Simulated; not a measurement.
# Nb3Ru (Fm-3m): further runs

Runs on Nb3Ru. Level: LDA. Tasks: single point, equation of state.

All numbers are computed with an electronic-structure code; they aren't measurements. Logs are shortened: lines on timing, memory, paths and dates and some standing lists are left out, and cuts for length are marked.

### 1 Starting point

It takes space group Fm-3m (No. 225, cubic). The conventional cell has a = 6.464 Å, b = 6.464 Å, c = 6.464 Å, α = 90.00°, β = 90.00°, γ = 90.00°. Around Ru (site symmetry m-3m) lie 8 Nb at 2.80 Å. Nb (site symmetry m-3m) is surrounded by 8 Nb at 2.80 Å. Nb (site symmetry -43m) has 4 Ru at 2.80 Å and 4 Nb at 2.80 Å as nearest neighbours.

The cell comes from a database or a generator and needn't be the stable form of this composition.

### 2 Single point, LDA, 15.87 Å³/atom (volume scaled by 0.94)

input.yaml reads:

```yaml
crystal:
  lattice:
    - [0.0, 3.1658795875, 3.1658795875]
    - [3.1658795875, 0.0, 3.1658795875]
    - [3.1658795875, 3.1658795875, 0.0]
  atoms:
    - { symbol: Ru, position: [0.0, 0.0, 0.0] }
    - { symbol: Nb, position: [0.5, 0.5, 0.5] }
    - { symbol: Nb, position: [0.75, 0.75, 0.75] }
    - { symbol: Nb, position: [0.25, 0.25, 0.25] }
hamiltonian:
  xc: lda
  pseudopotentials: { kind: paw }
kpoints:
  mp_grid: { grid: [7, 7, 7] }
scf:
  occupations: { method: fermi_dirac, width: 0.05 }
output:
  forces: true
  stress: true
  eigenvalues: true
```

Potentials or basis: built-in PAW.

Launch:

```console
> dft run input.yaml --threads 2 --pin off --max-ram 5632MiB --backend cpu --events-out ev --progress --plain --runs-dir out
```

Standard output:

```text
Warning: RAYON_NUM_THREADS=2 ignored (pool sized by the plan → 2); use --threads N
Engine: dft, aarch64-unknown-linux-gnu
Pseudopotentials: kind: paw
Pseudopotential: Ru, paw, valence charge 16, recommended cutoff 420 eV (normal), Ru.paw
Pseudopotential: Nb, paw, valence charge 13, recommended cutoff 420 eV (normal), Nb.paw
Functional definition: SPW92
  exchange = slater_x
  correlation = pw_c
Crystal: 4 atoms, lattice volume = 63.462 Å³
Basis set: ecut = 420 eV, 1243 PW (Γ)
Bands: 33, of which v1, the nominal top of the filled ones, is band 28 counted from 1 (27 counted from 0)
Symmetry: 48 space group operations
Space group: Fm-3m (ITA 225), of the structure as read, at distance tolerance 4.0e-5 Å
k-points: 20 of 343
Non-local potential: Ru, projectors of the file, l = 0: 3, l = 1: 2, l = 2: 2, l = 3: 1
Non-local potential: Nb, projectors of the file, l = 0: 3, l = 1: 2, l = 2: 2, l = 3: 1
PAW form: soft (Blöchl's): semilocal exchange-correlation on the pseudo side does not see the compensation charge
PAW frozen core: Ru, regenerated for the run's functional, and the local potential with it (the file was generated under x = pbe(κ = 0.804, μ = 0.2195149727645171), c = pbe(β = 0.06672455060314922))
PAW frozen core: Nb, regenerated for the run's functional, and the local potential with it (the file was generated under x = pbe(κ = 0.804, μ = 0.2195149727645171), c = pbe(β = 0.06672455060314922))
PAW one-centre angular grid: Ru, 590 points (default); XC on 64 Gauss nodes
PAW one-centre angular grid: Nb, 590 points (default); XC on 64 Gauss nodes
Initial density: superposition of atomic densities (neutral atoms: chi_scale 0, normalization atom), corrected by the library's trained network
Initial wavefunctions: pseudopotential atomic-orbital guess
Functional: x = slater, c = lda
SCF iter   1: F=—  HF=-19086.916627 eV  |F-HF|=—  |Δ(HF+E_count)|=         —  Δρ=8.68e-3  dr2=4.32e-2  ethr=1.77e-3  ⟨swp⟩=4.7  Hψ=2223  notcnv=0
preconditioner: auto → Kerker (q_TF=auto, 2.664 Å⁻¹)  [metal: Δε(μ)=0.134 eV  Ē_g=4.221 eV  σ=0.050 eV  W_gap=0.46  n_scr=14 (ndim 8)  ℏωp=22.4 eV  f_vac=0.000  D(μ)=2.29/eV (n_scr^D=14)]
SCF iter   2: F=—  HF=-19086.913395 eV  |F-HF|=—  |Δ(HF+E_count)|=   3.23e-3  Δρ=4.09e-3  dr2=7.08e-3  ethr=7.86e-5  ⟨swp⟩=1.4  Hψ=860  notcnv=0
SCF iter   3: F=—  HF=-19086.912428 eV  |F-HF|=—  |Δ(HF+E_count)|=   9.67e-4  Δρ=5.63e-4  dr2=5.53e-5  ethr=1.29e-5  ⟨swp⟩=2.0  Hψ=778  notcnv=0
SCF iter   4: F=—  HF=-19086.912427 eV  |F-HF|=—  |Δ(HF+E_count)|=   1.34e-6  Δρ=5.79e-5  dr2=1.29e-6  ethr=1.01e-7  ⟨swp⟩=2.0  Hψ=1149  notcnv=0
SCF iter   5: F=—  HF=-19086.912427 eV  |F-HF|=—  |Δ(HF+E_count)|=   4.91e-9  Δρ=1.89e-5  dr2=2.45e-7  ethr=2.35e-9  ⟨swp⟩=2.0  Hψ=1206  notcnv=0
SCF iter   6: F=-19086.912427 eV  HF=-19086.912427 eV  |F-HF|=9.39e-9  |Δ(HF+E_count)|=   7.93e-9  Δρ=4.96e-6  dr2=1.61e-8  ethr=1.82e-10  ⟨swp⟩=4.0  Hψ=1901  notcnv=0
SCF 1 converged in 6 iterations: F = -19086.912427 eV  dr2 = 1.61e-8
SCF converged after 6 iterations
Free energy (F): -19086.912427 eV
Harris-Foulkes:  -19086.912427 eV  (|F-HF|=9.39e-9)
Internal energy: -19086.893260 eV  (E = F + TS)
E sigma→0 (E₀):  -19086.902843 eV
Entropy (-TS):   -0.019167 eV (-4.792 meV/atom)
Fermi energy:    20.251101 eV
--- Per-component energies (eV) ---
  E_band       = -218.995271
  E_kinetic    = 1709.750475
  E_local      = -3348.056169  (includes V_loc(G=0)·N_el)
  E_nonlocal   = 721.692828
  E_hartree    = 1069.201395
  E_xc         = -716.737084
  E_vxc        = -881.902827  (∫ρ·V_xc dr)
  E_paw        = -12237.326336  (= ΣΔE_a)
  E_vpaw       = -558.886394  (= ΣTr[D̂ρ^β])
  E_aug_tail   = -0.000210  (compensation charges beyond the density's cutoff)
  E_ewald      = -6287.266927
  E_core_change = 1.848768  (= ΣΔE_core)
  E_smearing   = -0.019167  (= −TS)
  E_closure    = 0.000000  (closes the sum)
  Σ components = -19086.912427   (vs F -19086.912427, Δ=0.00e0)
--- Forces (eV/Å), atoms counted from 1 ---
  atom   1  Ru    -0.00000000     0.00000000     0.00000000
  atom   2  Nb     0.00000000    -0.00000000    -0.00000000
  atom   3  Nb    -0.00000000    -0.00000000    -0.00000000
  atom   4  Nb    -0.00000000    -0.00000000    -0.00000000
  max |Σ_I F_I| component: 3.70e-17 eV/Å
--- Stress (GPa, compression-positive) ---
        1.097872       0.000000      -0.000000
        0.000000       1.097872      -0.000000
       -0.000000       0.000000       1.097872
  P = ⅓ Tr σ = 1.0979 GPa (10.979 kbar)
--- Band table (eV; the first three rows and the last of 20) ---
  k-point 0: bands = ["-52.2992", "-34.2655", "-34.0734", "-33.5519", "-22.3636", "-22.3636", "-22.3636", "-10.5202", "-10.5202", "-10.5202", "-10.5007", "-10.5007", "-10.5007", "-9.5432", "-9.5432", "-9.5432", "13.5653", "15.2324", "15.2324", "17.6678", "17.6678", "17.6678", "18.3957", "18.3957", "18.3957", "19.8334", "19.8334", "19.8334", "21.1970", "21.1970", "24.0860", "24.0860", "24.4815"]
  k-point 1: bands = ["-52.2992", "-34.2505", "-34.0785", "-33.5635", "-22.3639", "-22.3639", "-22.3627", "-10.6561", "-10.6069", "-10.6069", "-10.4213", "-10.4213", "-10.3219", "-9.5867", "-9.5339", "-9.5339", "13.9073", "15.4683", "15.4683", "17.1846", "17.5327", "17.5327", "18.4550", "18.4550", "18.5560", "19.6953", "19.6953", "20.1357", "21.2430", "21.2430", "23.6764", "23.9321", "23.9321"]
  k-point 2: bands = ["-52.2990", "-34.2115", "-34.0934", "-33.5914", "-22.3646", "-22.3646", "-22.3605", "-10.6892", "-10.6867", "-10.6867", "-10.3586", "-10.3586", "-10.2470", "-9.6286", "-9.5121", "-9.5121", "14.8114", "16.1212", "16.1212", "16.7840", "17.3792", "17.3792", "18.2692", "18.3993", "18.3993", "19.2073", "19.2073", "20.5330", "21.4901", "21.4901", "21.6953", "23.2822", "23.2822"]
  k-point 19: bands = ["-52.2989", "-34.1286", "-34.1261", "-33.6476", "-22.3671", "-22.3625", "-22.3600", "-10.9585", "-10.7350", "-10.5684", "-10.5019", "-10.1589", "-10.1211", "-9.6011", "-9.5426", "-9.4529", "15.8353", "16.0810", "16.3904", "16.4439", "17.4484", "17.8646", "18.1014", "18.5991", "18.7803", "19.4292", "19.4566", "20.0555", "20.8732", "21.2777", "21.7389", "22.3296", "23.5586"]
```

It took 1.2 s on 2 threads of Arm Neoverse V1, shared host; peak memory 0.34 GiB.

What came out:

* Free energy: -19086.9124 eV
* Pressure: 1.1 GPa
* Band gap on the k mesh: none (metal or under the smearing width)

Caveat: the PAW data sets come from PBE, with cores solved anew for the run's functional, which leaves a small shift of forces and pressure.

### 3 Single point, LDA, 16.20 Å³/atom (volume scaled by 0.96)

Changes to input.yaml since step 2:

```diff
@@ -2,5 +2,5 @@
   lattice:
-    - [0.0, 3.1658795875, 3.1658795875]
-    - [3.1658795875, 0.0, 3.1658795875]
-    - [3.1658795875, 3.1658795875, 0.0]
+    - [0.0, 3.1881752487, 3.1881752487]
+    - [3.1881752487, 0.0, 3.1881752487]
+    - [3.1881752487, 3.1881752487, 0.0]
   atoms:
```

Potentials or basis: built-in PAW.

Launch:

```console
> dft run input.yaml --threads 2 --pin off --max-ram 5632MiB --backend cpu --events-out ev --progress --plain --runs-dir out
```

Wall time 1.5 s (2 threads of Arm Neoverse V1, shared host); peak memory 0.35 GiB.

The run converged. Its results:

* Free energy: -19086.9012 eV
* Pressure: -3.7 GPa
* Band gap on the k mesh: none (metal or under the smearing width)

Caveat: the PAW data sets come from PBE, with cores solved anew for the run's functional, which leaves a small shift of forces and pressure.

### 4 Single point, LDA, 16.54 Å³/atom (volume scaled by 0.98)

Changes to input.yaml since step 3:

```diff
@@ -2,5 +2,5 @@
   lattice:
-    - [0.0, 3.1881752487, 3.1881752487]
-    - [3.1881752487, 0.0, 3.1881752487]
-    - [3.1881752487, 3.1881752487, 0.0]
+    - [0.0, 3.2101633591, 3.2101633591]
+    - [3.2101633591, 0.0, 3.2101633591]
+    - [3.2101633591, 3.2101633591, 0.0]
   atoms:
```

Launch:

```console
> dft run input.yaml --threads 2 --pin off --max-ram 5632MiB --backend cpu --events-out ev --progress --plain --runs-dir out
```

Run time: 1.5 s. Hardware: 2 threads of Arm Neoverse V1, shared host; peak memory 0.35 GiB.

The run converged. Its results:

- Free energy: -19086.8517 eV
- Pressure: -8.0 GPa
- Band gap on the k mesh: none (metal or under the smearing width)

Caveat: the PAW data sets come from PBE, with cores solved anew for the run's functional, which leaves a small shift of forces and pressure.

### 5 Single point, LDA, 16.88 Å³/atom

Changes to input.yaml since step 4:

```diff
@@ -2,5 +2,5 @@
   lattice:
-    - [0.0, 3.2101633591, 3.2101633591]
-    - [3.2101633591, 0.0, 3.2101633591]
-    - [3.2101633591, 3.2101633591, 0.0]
+    - [0.0, 3.23185431, 3.23185431]
+    - [3.23185431, 0.0, 3.23185431]
+    - [3.23185431, 3.23185431, 0.0]
   atoms:
```

Launch:

```console
> dft run input.yaml --threads 2 --pin off --max-ram 5632MiB --backend cpu --events-out ev --progress --plain --runs-dir out
```

Wall time 1.2 s (2 threads of Arm Neoverse V1, shared host); peak memory 0.34 GiB.

The run converged. Its results:

```yaml
Free_energy: -19086.7679 eV
Pressure: -11.9 GPa
Band_gap_on_the_k_mesh: none (metal or under the smearing width)
```

Caveat: the PAW data sets come from PBE, with cores solved anew for the run's functional, which leaves a small shift of forces and pressure.

### 6 Single point, LDA, 17.22 Å³/atom (volume scaled by 1.02)

Changes to input.yaml since step 5:

```diff
@@ -2,5 +2,5 @@
   lattice:
-    - [0.0, 3.23185431, 3.23185431]
-    - [3.23185431, 0.0, 3.23185431]
-    - [3.23185431, 3.23185431, 0.0]
+    - [0.0, 3.2532579424, 3.2532579424]
+    - [3.2532579424, 0.0, 3.2532579424]
+    - [3.2532579424, 3.2532579424, 0.0]
   atoms:
```

Potentials or basis: built-in PAW.

Launch:

```console
> dft run input.yaml --threads 2 --pin off --max-ram 5632MiB --backend cpu --events-out ev --progress --plain --runs-dir out
```

Wall time 1.3 s (2 threads of Arm Neoverse V1, shared host); peak memory 0.34 GiB.

It converged, with:

```yaml
Free_energy: -19086.6529 eV
Pressure: -15.4 GPa
Band_gap_on_the_k_mesh: none (metal or under the smearing width)
```

Caveat: the PAW data sets come from PBE, with cores solved anew for the run's functional, which leaves a small shift of forces and pressure.

### 7 Single point, LDA, 17.55 Å³/atom (volume scaled by 1.04)

Changes to input.yaml since step 6:

```diff
@@ -2,5 +2,5 @@
   lattice:
-    - [0.0, 3.2532579424, 3.2532579424]
-    - [3.2532579424, 0.0, 3.2532579424]
-    - [3.2532579424, 3.2532579424, 0.0]
+    - [0.0, 3.274383586, 3.274383586]
+    - [3.274383586, 0.0, 3.274383586]
+    - [3.274383586, 3.274383586, 0.0]
   atoms:
@@ -21 +21,5 @@
   eigenvalues: true
+  write_density: true
+  write_potential: true
+  elf: true
+  volumetric_format: npy
```

Launch:

```console
> dft run input.yaml --threads 2 --pin off --max-ram 5632MiB --backend cpu --events-out ev --progress --plain --runs-dir out
```

Run time: 1.8 s. Hardware: 2 threads of Arm Neoverse V1, shared host; peak memory 0.35 GiB.

Results (log left out):

```yaml
Free_energy: -19086.5101 eV
Pressure: -18.5 GPa
Band_gap_on_the_k_mesh: none (metal or under the smearing width)
```

Caveat: the PAW data sets come from PBE, with cores solved anew for the run's functional, which leaves a small shift of forces and pressure.

### 8 Single point, LDA, 17.89 Å³/atom (volume scaled by 1.06)

Changes to input.yaml since step 7:

```diff
@@ -2,5 +2,5 @@
   lattice:
-    - [0.0, 3.274383586, 3.274383586]
-    - [3.274383586, 0.0, 3.274383586]
-    - [3.274383586, 3.274383586, 0.0]
+    - [0.0, 3.2952400947, 3.2952400947]
+    - [3.2952400947, 0.0, 3.2952400947]
+    - [3.2952400947, 3.2952400947, 0.0]
   atoms:
```

Launch:

```console
> dft run input.yaml --threads 2 --pin off --max-ram 5632MiB --backend cpu --events-out ev --progress --plain --runs-dir out
```

Run time: 1.8 s. Hardware: 2 threads of Arm Neoverse V1, shared host; peak memory 0.35 GiB.

Results (log left out):

* Free energy: -19086.3422 eV
* Pressure: -21.3 GPa
* Band gap on the k mesh: none (metal or under the smearing width)

Caveat: the PAW data sets come from PBE, with cores solved anew for the run's functional, which leaves a small shift of forces and pressure.

### 9 Equation of state, LDA

Potentials or basis: built-in PAW.

No new run: the results of the series are fitted here.

What came out:

- Equilibrium volume: 15.94 Å³/atom
- Bulk modulus: 233 GPa
- Pressure derivative of the bulk modulus: 4.0

Energy against volume, from the lowest point:
| volume (Å³/atom) | energy (meV/atom) |
| --- | --- |
| 15.865 | 0.00 |
| 16.203 | 2.81 |
| 16.541 | 15.17 |
| 16.878 | 36.14 |
| 17.216 | 64.87 |
| 17.553 | 100.58 |
| 17.891 | 142.56 |
